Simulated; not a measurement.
# ZrB (Fm-3m) in the unnamed code: notebook

Runs on ZrB. Level: HSE06. Tasks: band structure, single point, equation of state.

All numbers are computed with the unnamed code; they aren't measurements. Logs are shortened: lines on timing, memory, paths and dates and some standing lists are left out, and cuts for length are marked.

**1. Starting point**

The structure is cubic, space group Fm-3m (No. 225). The conventional cell has a = 4.650 Å, b = 4.650 Å, c = 4.650 Å, α = 90.00°, β = 90.00°, γ = 90.00°. Around Zr (site symmetry m-3m) lie 6 B at 2.33 Å. B (site symmetry m-3m) is surrounded by 6 Zr at 2.33 Å.

**2. Band structure, HSE06**

input

```
crystal:
  lattice:
    - [0.0, 2.325, 2.325]
    - [2.325, 0.0, 2.325]
    - [2.325, 2.325, 0.0]
  atoms:
    - { symbol: Zr, position: [0.0, 0.0, 0.0] }
    - { symbol: B, position: [0.5, 0.5, 0.5] }
hamiltonian:
  xc: hse06
  pseudopotentials: { kind: paw }
kpoints:
  mp_grid: { grid: [8, 8, 8] }
  band_path:
    path:
      - [[0.0, 0.0, 0.0], [0.5, 0.0, 0.5], [0.5, 0.25, 0.75], [0.375, 0.375, 0.75], [0.0, 0.0, 0.0], [0.5, 0.5, 0.5], [0.625, 0.25, 0.625], [0.5, 0.25, 0.75], [0.5, 0.5, 0.5], [0.375, 0.375, 0.75]]
      - [[0.625, 0.25, 0.625], [0.5, 0.0, 0.5]]
    npoints: 4
scf:
  occupations: { method: fermi_dirac, width: 0.05 }
  n_extra_bands: 6
output:
  forces: true
  stress: true
  eigenvalues: true
  fatbands: false
  write_density: true
  write_potential: true
  elf: true
  volumetric_format: npy
```

Potentials or basis: unnamed-code PAW.

Standard output:

```text
[... 2 lines left out ...]
scf.n_extra_bands = 6 over 8 filled bands (N_el = 15.0): the run solves 14 bands
GPUs: using 1 of 1 available (devices: 1).
Engine: dft, x86_64-unknown-linux-gnu
Pseudopotentials: kind: paw
Pseudopotential: Zr, paw, valence charge 12, recommended cutoff 420 eV (normal), Zr.paw
Pseudopotential: B, paw, valence charge 3, recommended cutoff 420 eV (normal), B.paw
Functional definition: HSE06
  parameter a = 0.25
  parameter omega = 0.11/bohr
  exchange = pbe_x - a*pbe_x_sr(omega) + a*exact_x_sr(omega)
  correlation = pbe_c
device memory: the entry about to start is reckoned to put 0.4 GiB on a device that reports 73.7 GiB free (of which the cap on the GPU budget leaves the run 18.0 GiB)
GPU FFT provider: cuFFT
GPU libraries: cuBLAS 13.8.2, cuFFT 12.4.0, cuSOLVER 12.3.4
Crystal: 2 atoms, lattice volume = 25.136 Å³
Basis set: ecut = 420 eV, 531 PW (Γ), exchange–correlation on 48×48×48 points (8 copies of the dense FFT grid, shifted against one another)
Bands: 14, of which v1, the nominal top of the filled ones, is band 8 counted from 1 (7 counted from 0)
Symmetry: 48 space group operations
Space group: Fm-3m (ITA 225), of the structure as read, at distance tolerance 2.9e-5 Å
k-points: 29 of 512
Non-local potential: Zr, projectors of the file, l = 0: 3, l = 1: 2, l = 2: 2, l = 3: 2
Non-local potential: B, projectors of the file, l = 0: 2, l = 1: 2, l = 2: 1
PAW form: soft (Blöchl's): semilocal exchange-correlation on the pseudo side does not see the compensation charge
PAW frozen core: Zr, regenerated for the run's functional, and the local potential with it (the file was generated under x = pbe(κ = 0.804, μ = 0.2195149727645171), c = pbe(β = 0.06672455060314922))
PAW frozen core: B, regenerated for the run's functional, and the local potential with it (the file was generated under x = pbe(κ = 0.804, μ = 0.2195149727645171), c = pbe(β = 0.06672455060314922))
PAW one-centre angular grid: Zr, 590 points (default); XC on 64 Gauss nodes
PAW one-centre angular grid: B, 110 points (default); XC on 64 Gauss nodes
Initial density: superposition of atomic densities (neutral atoms: chi_scale 0, normalization atom), corrected by the library's trained network
Initial wavefunctions: pseudopotential atomic-orbital guess
GPU buffer pool allocated for 13824 grid points (all kernels)
GPU transforms: local potential and band sums: pruned to the plane-wave sphere, on 24×24×24
Functional: x = pbe(κ = 0.804, μ = 0.2195149727645171), c = pbe(β = 0.06672455060314922), warm-up for x = pbe(κ = 0.804, μ = 0.2195149727645171) + 0.25 (exact − pbe) at short range (hse, ω = 0.20786987370883472 Å⁻¹), c = pbe(β = 0.06672455060314922); HSE06 as pw.x's `hse` composes it (authors' and Libxc's form: `xc: wpbeh`)
SCF iter   1: F=—  HF=-4340.111653 eV  |F-HF|=—  |Δ(HF+E_count)|=         —  Δρ=3.05e-3  dr2=2.60e-3  ethr=1.77e-3  ⟨swp⟩=6.8  Hψ=1689  notcnv=0
preconditioner: auto → none  [metal: Δε(μ)=0.069 eV  Ē_g=20.380 eV  σ=0.050 eV  W_gap=0.33  n_scr=8 (ndim 8)  ℏωp=26.7 eV  f_vac=0.000  D(μ)=1.41/eV (n_scr^D=14)  sad-step TF]
SCF iter   2: F=—  HF=-4340.111543 eV  |F-HF|=—  |Δ(HF+E_count)|=   1.11e-4  Δρ=2.05e-3  dr2=1.22e-3  ethr=1.73e-5  ⟨swp⟩=3.6  Hψ=874  notcnv=0
iter 3 solved again at ethr=5.89e-8 eV; its pass at ethr=8.14e-6 eV (dr2=8.84e-6 eV) is discarded
SCF iter   3: F=—  HF=-4340.111230 eV  |F-HF|=—  |Δ(HF+E_count)|=   3.13e-4  Δρ=3.08e-4  dr2=1.05e-5  ethr=5.89e-8  ⟨swp⟩=3.6  Hψ=1561  notcnv=0
SCF iter   4: F=—  HF=-4340.111226 eV  |F-HF|=—  |Δ(HF+E_count)|=   3.36e-6  Δρ=6.85e-5  dr2=6.91e-7  ethr=5.89e-8  ⟨swp⟩=2.0  Hψ=624  notcnv=0
SCF iter   5: F=—  HF=-4340.111226 eV  |F-HF|=—  |Δ(HF+E_count)|=   2.45e-7  Δρ=1.23e-5  dr2=1.38e-8  ethr=4.60e-9  ⟨swp⟩=3.0  Hψ=781  notcnv=0
SCF iter   6: F=-4340.111226 eV  HF=-4340.111226 eV  |F-HF|=3.46e-11  |Δ(HF+E_count)|=   1.99e-9  Δρ=8.64e-7  dr2=6.55e-11  ethr=9.18e-11  ⟨swp⟩=3.0  Hψ=706  notcnv=0
SCF 1 converged in 6 iterations: F = -4340.111226 eV  dr2 = 6.55e-11
device memory: the entry about to start is reckoned to put 1.1 GiB on a device that reports 72.7 GiB free (of which the cap on the GPU budget leaves the run 18.0 GiB)
GPU FFT provider: cuFFT
GPU libraries: cuBLAS 13.8.2, cuFFT 12.4.0, cuSOLVER 12.3.4
[... 2 lines left out ...]
GPU buffer pool allocated for 13824 grid points (all kernels)
GPU transforms: local potential and band sums: pruned to the plane-wave sphere, on 24×24×24
Functional: x = pbe(κ = 0.804, μ = 0.2195149727645171) + 0.25 (exact − pbe) at short range (hse, ω = 0.20786987370883472 Å⁻¹), c = pbe(β = 0.06672455060314922); HSE06 as pw.x's `hse` composes it (authors' and Libxc's form: `xc: wpbeh`)
Exchange kernel: α = 0.2500, screened, ω = 0.2079 Å⁻¹, Wigner–Seitz truncation, v(0) = 1046.8628 eV·Å³, q-mesh 8×8×8, nearest image of the exchange supercell L = 26.30 Å, pair-density grid 12×12×12, without the augmentation charges, whose exchange is taken in its separable form by FFT convolution over the k-point mesh (sized by the pseudopotential files, 18×18×18 at the most), smooth part of the exact exchange by density-matrix convolution in up to 4.04 GiB of GPU memory as planned if the GPU has room (build and FFT work areas not counted)
Frozen-core exchange: fock
[... 8 lines left out ...]
SCF 2 stopped early in 6 iterations: F = -4342.482214 eV  dr2 = 2.87e-6
hybrid outer 1: dexx = +3.945e-3 eV, tail = 6.25e-6 eV
GPU FFT provider: cuFFT
GPU libraries: cuBLAS 13.8.2, cuFFT 12.4.0, cuSOLVER 12.3.4
GPU buffer pool allocated for 13824 grid points (all kernels)
GPU transforms: local potential and band sums: pruned to the plane-wave sphere, on 24×24×24
Exchange kernel: α = 0.2500, screened, ω = 0.2079 Å⁻¹, Wigner–Seitz truncation, v(0) = 1046.8628 eV·Å³, q-mesh 8×8×8, nearest image of the exchange supercell L = 26.30 Å, pair-density grid 12×12×12, without the augmentation charges, whose exchange is taken in its separable form by FFT convolution over the k-point mesh (sized by the pseudopotential files, 18×18×18 at the most), smooth part of the exact exchange by density-matrix convolution in up to 4.04 GiB of GPU memory as planned if the GPU has room (build and FFT work areas not counted)
Frozen-core exchange: fock
[... 4 lines left out ...]
SCF 3 converged in 3 iterations: F = -4342.482200 eV  dr2 = 3.93e-9
  Residual-converged pass: ⟨swp⟩=3.0  Hψ=766  notcnv=0  max |occ|·‖R‖ = 2.4e-6 eV (tolerance 2.4e-6 eV)  dr2=3.89e-9  dr2_onsite=8.65e-10  max |Δocc| = 1.5e-11
hybrid outer 2: dexx = +1.308e-7 eV, tail = 1.10e-8 eV, Δε = 1.39e-3 eV (about 6.33e-5 eV left of the loop's levels)
device memory: the entry about to start is reckoned to put 0.3 GiB on a device that reports 63.5 GiB free (of which the cap on the GPU budget leaves the run 18.0 GiB)
NSCF: frozen V_eff on 42 k-points, pencils in batches of 32, up to order 64
hybrid SCF converged: 2 outer / 9 inner (+6 warm-up), last move |dexx| = 1.31e-7 eV, tail = 1.10e-8 eV
Stability not checked: this state was not tested for a lower state beside it, because the functional holds exact exchange (a hybrid, or Hartree-Fock), whose exchange loop this test does not read (fock_operator; see scf.lower_state_search)
Free energy (F): -4342.482200 eV
Frozen-core exchange: fock
Harris-Foulkes:  -4342.482200 eV  (|F-HF|=1.38e-10)
Internal energy: -4342.474573 eV  (E = F + TS)
E sigma→0 (E₀):  -4342.478386 eV
Entropy (-TS):   -0.007627 eV (-3.814 meV/atom)
Fermi energy:    14.471694 eV
--- Per-component energies (eV) ---
  E_band       = -67.045356
  E_kinetic    = 388.069168
  E_local      = -557.740704  (includes V_loc(G=0)·N_el)
  E_nonlocal   = 91.274608
  E_hartree    = 175.585324
  E_xc         = -158.589422
  E_vxc        = -186.222737  (∫ρ·V_xc dr)
  E_exx        = -36.846069  (= α·E_x^exact, valence–valence)
  E_paw        = -3036.194316  (= ΣΔE_a)
  E_vpaw       = -79.904421  (= ΣTr[D̂ρ^β])
  E_aug_tail   = 0.000018  (compensation charges beyond the density's cutoff)
  E_ewald      = -1207.626524
  E_core_change = -0.406656  (= ΣΔE_core)
  E_smearing   = -0.007627  (= −TS)
  E_closure    = 0.000000  (closes the sum)
  Σ components = -4342.482200   (vs F -4342.482200, Δ=9.09e-13)
--- Forces (eV/Å), atoms counted from 1 ---
  atom   1  Zr     0.00000000     0.00000000     0.00000000
  atom   2  B      0.00000000    -0.00000000    -0.00000000
  max |Σ_I F_I| component: 6.18e-30 eV/Å
--- Stress (GPa, compression-positive) ---
       34.031864       0.000000       0.000000
       -0.000000      34.031864      -0.000000
        0.000000       0.000000      34.031864
  P = ⅓ Tr σ = 34.0319 GPa (340.319 kbar)
--- Band table (eV; the first three rows and the last of 29) ---
  k-point 0: bands = ["-35.8009", "-12.1405", "-12.1405", "-12.1405", "4.6621", "16.9538", "16.9538", "16.9538", "18.6871", "18.6871", "18.7961", "18.7961", "18.7961", "26.2834"]
  k-point 1: bands = ["-35.7812", "-12.3114", "-12.1547", "-12.1547", "5.1346", "15.5585", "16.0733", "16.0733", "17.6615", "17.6615", "19.3999", "21.5537", "21.5537", "27.3833"]
  k-point 2: bands = ["-35.7334", "-12.7052", "-12.1885", "-12.1885", "6.3791", "13.4230", "14.2964", "14.2964", "18.7334", "18.7334", "20.0311", "24.6717", "24.6717", "28.5134"]
  k-point 28: bands = ["-35.6186", "-12.8167", "-12.8167", "-12.5224", "7.9055", "13.0719", "13.0719", "13.3020", "20.4080", "20.4080", "22.4355", "23.6663", "25.5916", "31.2482"]
```

Run time: 63 s. Hardware: 1 × NVIDIA H100 80GB HBM3 with 2 threads of AMD EPYC 7R13 (Zen 3), shared host; peak memory 2.6 GiB.

Results:

- Free energy: -4342.4822 eV
- Pressure: 34.0 GPa
- Band gap on the k mesh: none (metal or under the smearing width)

Levels at the corners of the path, in eV from the Fermi level:
| point | band 4 | band 5 | band 6 | band 7 | band 8 | band 9 | band 10 | band 11 | band 12 | band 13 |
| --- | --- | --- | --- | --- | --- | --- | --- | --- | --- | --- |
| Γ | -26.61 | -9.81 | 2.48 | 2.48 | 2.48 | 4.22 | 4.22 | 4.32 | 4.32 | 4.32 |
| X | -26.98 | -7.69 | -1.27 | -0.83 | 2.80 | 2.80 | 6.15 | 7.95 | 7.95 | 11.63 |
| W | -26.99 | -6.57 | -1.40 | -1.40 | -1.17 | 5.94 | 5.94 | 7.96 | 9.19 | 11.12 |
| K | -26.88 | -6.75 | -2.17 | -1.20 | 0.23 | 3.70 | 6.97 | 8.30 | 10.20 | 10.99 |
| Γ | -26.61 | -9.81 | 2.48 | 2.48 | 2.48 | 4.22 | 4.22 | 4.32 | 4.32 | 4.32 |
| L | -26.71 | -4.97 | -4.55 | -1.73 | -1.73 | 6.70 | 6.70 | 8.41 | 8.79 | 14.58 |
| U | -26.88 | -6.75 | -2.17 | -1.20 | 0.23 | 3.70 | 6.97 | 8.30 | 10.20 | 10.99 |
| W | -26.99 | -6.57 | -1.40 | -1.40 | -1.17 | 5.94 | 5.94 | 7.96 | 9.19 | 11.12 |
| L | -26.71 | -4.97 | -4.55 | -1.73 | -1.73 | 6.70 | 6.70 | 8.41 | 8.79 | 14.58 |
| K | -26.88 | -6.75 | -2.17 | -1.20 | 0.23 | 3.70 | 6.97 | 8.30 | 10.20 | 10.99 |
| U | -26.88 | -6.75 | -2.17 | -1.20 | 0.23 | 3.70 | 6.97 | 8.30 | 10.20 | 10.99 |
| X | -26.98 | -7.69 | -1.27 | -0.83 | 2.80 | 2.80 | 6.15 | 7.95 | 7.95 | 11.63 |

Caveat: the pressure on the cell as given is tens of GPa; the PAW data sets come from PBE, with cores solved anew for the run's functional, which leaves a small shift of forces and pressure; the thresholds are loose for stress.

**3. Single point, HSE06, 11.81 Å³/atom (volume scaled by 0.94)**

input

```
crystal:
  lattice:
    - [0.0, 2.2775377028, 2.2775377028]
    - [2.2775377028, 0.0, 2.2775377028]
    - [2.2775377028, 2.2775377028, 0.0]
  atoms:
    - { symbol: Zr, position: [0.0, 0.0, 0.0] }
    - { symbol: B, position: [0.5, 0.5, 0.5] }
hamiltonian:
  xc: hse06
  pseudopotentials: { kind: paw }
kpoints:
  mp_grid: { grid: [6, 6, 6] }
scf:
  occupations: { method: fermi_dirac, width: 0.05 }
output:
  forces: true
  stress: true
  eigenvalues: true
```

Potentials or basis: unnamed-code PAW.

Run time: 18 s. Hardware: 1 × NVIDIA H100 80GB HBM3 with 2 threads of AMD EPYC 7R13 (Zen 3), shared host; peak memory 1.7 GiB.

Results (log left out):

```yaml
Free_energy: -4342.0968 eV
Pressure: 53.7 GPa
Band_gap_on_the_k_mesh: none (metal or under the smearing width)
```

Caveat: the k mesh is coarse (spacing up to 0.40 Å⁻¹), so the values aren't converged, least of all with exact exchange; the PAW data sets come from PBE, with cores solved anew for the run's functional, which leaves a small shift of forces and pressure; the thresholds are loose for stress.

**4. Single point, HSE06, 12.07 Å³/atom (volume scaled by 0.96)**

input, as its differences from that of step 3:

```diff
@@ -2,5 +2,5 @@
   lattice:
-    - [0.0, 2.2775377028, 2.2775377028]
-    - [2.2775377028, 0.0, 2.2775377028]
-    - [2.2775377028, 2.2775377028, 0.0]
+    - [0.0, 2.2935772291, 2.2935772291]
+    - [2.2935772291, 0.0, 2.2935772291]
+    - [2.2935772291, 2.2935772291, 0.0]
   atoms:
```

Run time: 16 s. Hardware: 1 × NVIDIA H100 80GB HBM3 with 2 threads of AMD EPYC 7R13 (Zen 3), shared host; peak memory 1.7 GiB.

It converged, with:

```
Free energy            : -4342.2538 eV
Pressure               : 46.5 GPa
Band gap on the k mesh : none (metal or under the smearing width)
```

Caveat: the k mesh is coarse (spacing up to 0.40 Å⁻¹), so the values aren't converged, least of all with exact exchange; the PAW data sets come from PBE, with cores solved anew for the run's functional, which leaves a small shift of forces and pressure; the thresholds are loose for stress.

**5. Single point, HSE06, 12.32 Å³/atom (volume scaled by 0.98)**

input, as its differences from that of step 4:

```diff
@@ -2,5 +2,5 @@
   lattice:
-    - [0.0, 2.2935772291, 2.2935772291]
-    - [2.2935772291, 0.0, 2.2935772291]
-    - [2.2935772291, 2.2935772291, 0.0]
+    - [0.0, 2.309395503, 2.309395503]
+    - [2.309395503, 0.0, 2.309395503]
+    - [2.309395503, 2.309395503, 0.0]
   atoms:
```

Wall time 14 s (1 × NVIDIA H100 80GB HBM3 with 2 threads of AMD EPYC 7R13 (Zen 3), shared host); peak memory 1.7 GiB.

The run converged. Its results:

- Free energy: -4342.3893 eV
- Pressure: 39.9 GPa
- Band gap on the k mesh: none (metal or under the smearing width)

Caveat: the k mesh is coarse (spacing up to 0.39 Å⁻¹), so the values aren't converged, least of all with exact exchange; the PAW data sets come from PBE, with cores solved anew for the run's functional, which leaves a small shift of forces and pressure; the thresholds are loose for stress.

**6. Single point, HSE06, 12.57 Å³/atom**

input, as its differences from that of step 5:

```diff
@@ -2,5 +2,5 @@
   lattice:
-    - [0.0, 2.309395503, 2.309395503]
-    - [2.309395503, 0.0, 2.309395503]
-    - [2.309395503, 2.309395503, 0.0]
+    - [0.0, 2.325, 2.325]
+    - [2.325, 0.0, 2.325]
+    - [2.325, 2.325, 0.0]
   atoms:
```

Potentials or basis: unnamed-code PAW.

Wall time 16 s (1 × NVIDIA H100 80GB HBM3 with 2 threads of AMD EPYC 7R13 (Zen 3), shared host); peak memory 1.7 GiB.

It converged, with:

| Property | Result |
| --- | --- |
| Free energy | -4342.5049 eV |
| Pressure | 33.9 GPa |
| Band gap on the k mesh | none (metal or under the smearing width) |

Caveat: the k mesh is coarse (spacing up to 0.39 Å⁻¹), so the values aren't converged, least of all with exact exchange; the PAW data sets come from PBE, with cores solved anew for the run's functional, which leaves a small shift of forces and pressure; the thresholds are loose for stress.

**7. Single point, HSE06, 12.82 Å³/atom (volume scaled by 1.02)**

input, as its differences from that of step 6:

```diff
@@ -2,5 +2,5 @@
   lattice:
-    - [0.0, 2.325, 2.325]
-    - [2.325, 0.0, 2.325]
-    - [2.325, 2.325, 0.0]
+    - [0.0, 2.3403977997, 2.3403977997]
+    - [2.3403977997, 0.0, 2.3403977997]
+    - [2.3403977997, 2.3403977997, 0.0]
   atoms:
```

It took 22 s on 1 × NVIDIA H100 80GB HBM3 with 2 threads of AMD EPYC 7R13 (Zen 3), shared host; peak memory 1.8 GiB.

It converged, with:

| Item | Value |
| --- | --- |
| Free energy | -4342.6025 eV |
| Pressure | 28.4 GPa |
| Band gap on the k mesh | none (metal or under the smearing width) |

Caveat: the k mesh is coarse (spacing up to 0.39 Å⁻¹), so the values aren't converged, least of all with exact exchange; the PAW data sets come from PBE, with cores solved anew for the run's functional, which leaves a small shift of forces and pressure; the thresholds are loose for stress.

**8. Single point, HSE06, 13.07 Å³/atom (volume scaled by 1.04)**

input, as its differences from that of step 7:

```diff
@@ -2,5 +2,5 @@
   lattice:
-    - [0.0, 2.3403977997, 2.3403977997]
-    - [2.3403977997, 0.0, 2.3403977997]
-    - [2.3403977997, 2.3403977997, 0.0]
+    - [0.0, 2.3555956139, 2.3555956139]
+    - [2.3555956139, 0.0, 2.3555956139]
+    - [2.3555956139, 2.3555956139, 0.0]
   atoms:
@@ -19 +19,5 @@
   eigenvalues: true
+  write_density: true
+  write_potential: true
+  elf: true
+  volumetric_format: npy
```

Run time: 20 s. Hardware: 1 × NVIDIA H100 80GB HBM3 with 2 threads of AMD EPYC 7R13 (Zen 3), shared host; peak memory 1.8 GiB.

It converged, with:

```
Free energy            : -4342.6835 eV
Pressure               : 23.3 GPa
Band gap on the k mesh : none (metal or under the smearing width)
```

Caveat: the k mesh is coarse (spacing up to 0.38 Å⁻¹), so the values aren't converged, least of all with exact exchange; the PAW data sets come from PBE, with cores solved anew for the run's functional, which leaves a small shift of forces and pressure; the thresholds are loose for stress.

**9. Single point, HSE06, 13.32 Å³/atom (volume scaled by 1.06)**

input

```
crystal:
  lattice:
    - [0.0, 2.3705998121, 2.3705998121]
    - [2.3705998121, 0.0, 2.3705998121]
    - [2.3705998121, 2.3705998121, 0.0]
  atoms:
    - { symbol: Zr, position: [0.0, 0.0, 0.0] }
    - { symbol: B, position: [0.5, 0.5, 0.5] }
hamiltonian:
  xc: hse06
  pseudopotentials: { kind: paw }
kpoints:
  mp_grid: { grid: [6, 6, 6] }
scf:
  occupations: { method: fermi_dirac, width: 0.05 }
output:
  forces: true
  stress: true
  eigenvalues: true
```

Potentials or basis: unnamed-code PAW.

It took 27 s on 1 × NVIDIA H100 80GB HBM3 with 2 threads of AMD EPYC 7R13 (Zen 3), shared host; peak memory 1.8 GiB.

It converged, with:

```
Free energy            : -4342.7492 eV
Pressure               : 18.7 GPa
Band gap on the k mesh : none (metal or under the smearing width)
```

Caveat: the k mesh is coarse (spacing up to 0.38 Å⁻¹), so the values aren't converged, least of all with exact exchange; the PAW data sets come from PBE, with cores solved anew for the run's functional, which leaves a small shift of forces and pressure; the thresholds are loose for stress.

**10. Equation of state, HSE06**

This step only gathers the single runs of the series.

Results:

```
Equilibrium volume : 14.62 Å³/atom (rough: see the caveat)
Bulk modulus       : 168 GPa (rough)
```

Energy against volume, from the lowest point:
| volume (Å³/atom) | energy (meV/atom) |
| --- | --- |
| 11.814 | 326.21 |
| 12.065 | 247.70 |
| 12.317 | 179.97 |
| 12.568 | 122.15 |
| 12.819 | 73.36 |
| 13.071 | 32.88 |
| 13.322 | 0.00 |

Caveat: the k mesh is coarse (spacing up to 0.39 Å⁻¹), so the values aren't converged, least of all with exact exchange; the minimum lies near or beyond the end of the volumes run; the PAW data sets were made with another functional, which shifts forces and pressure a little.
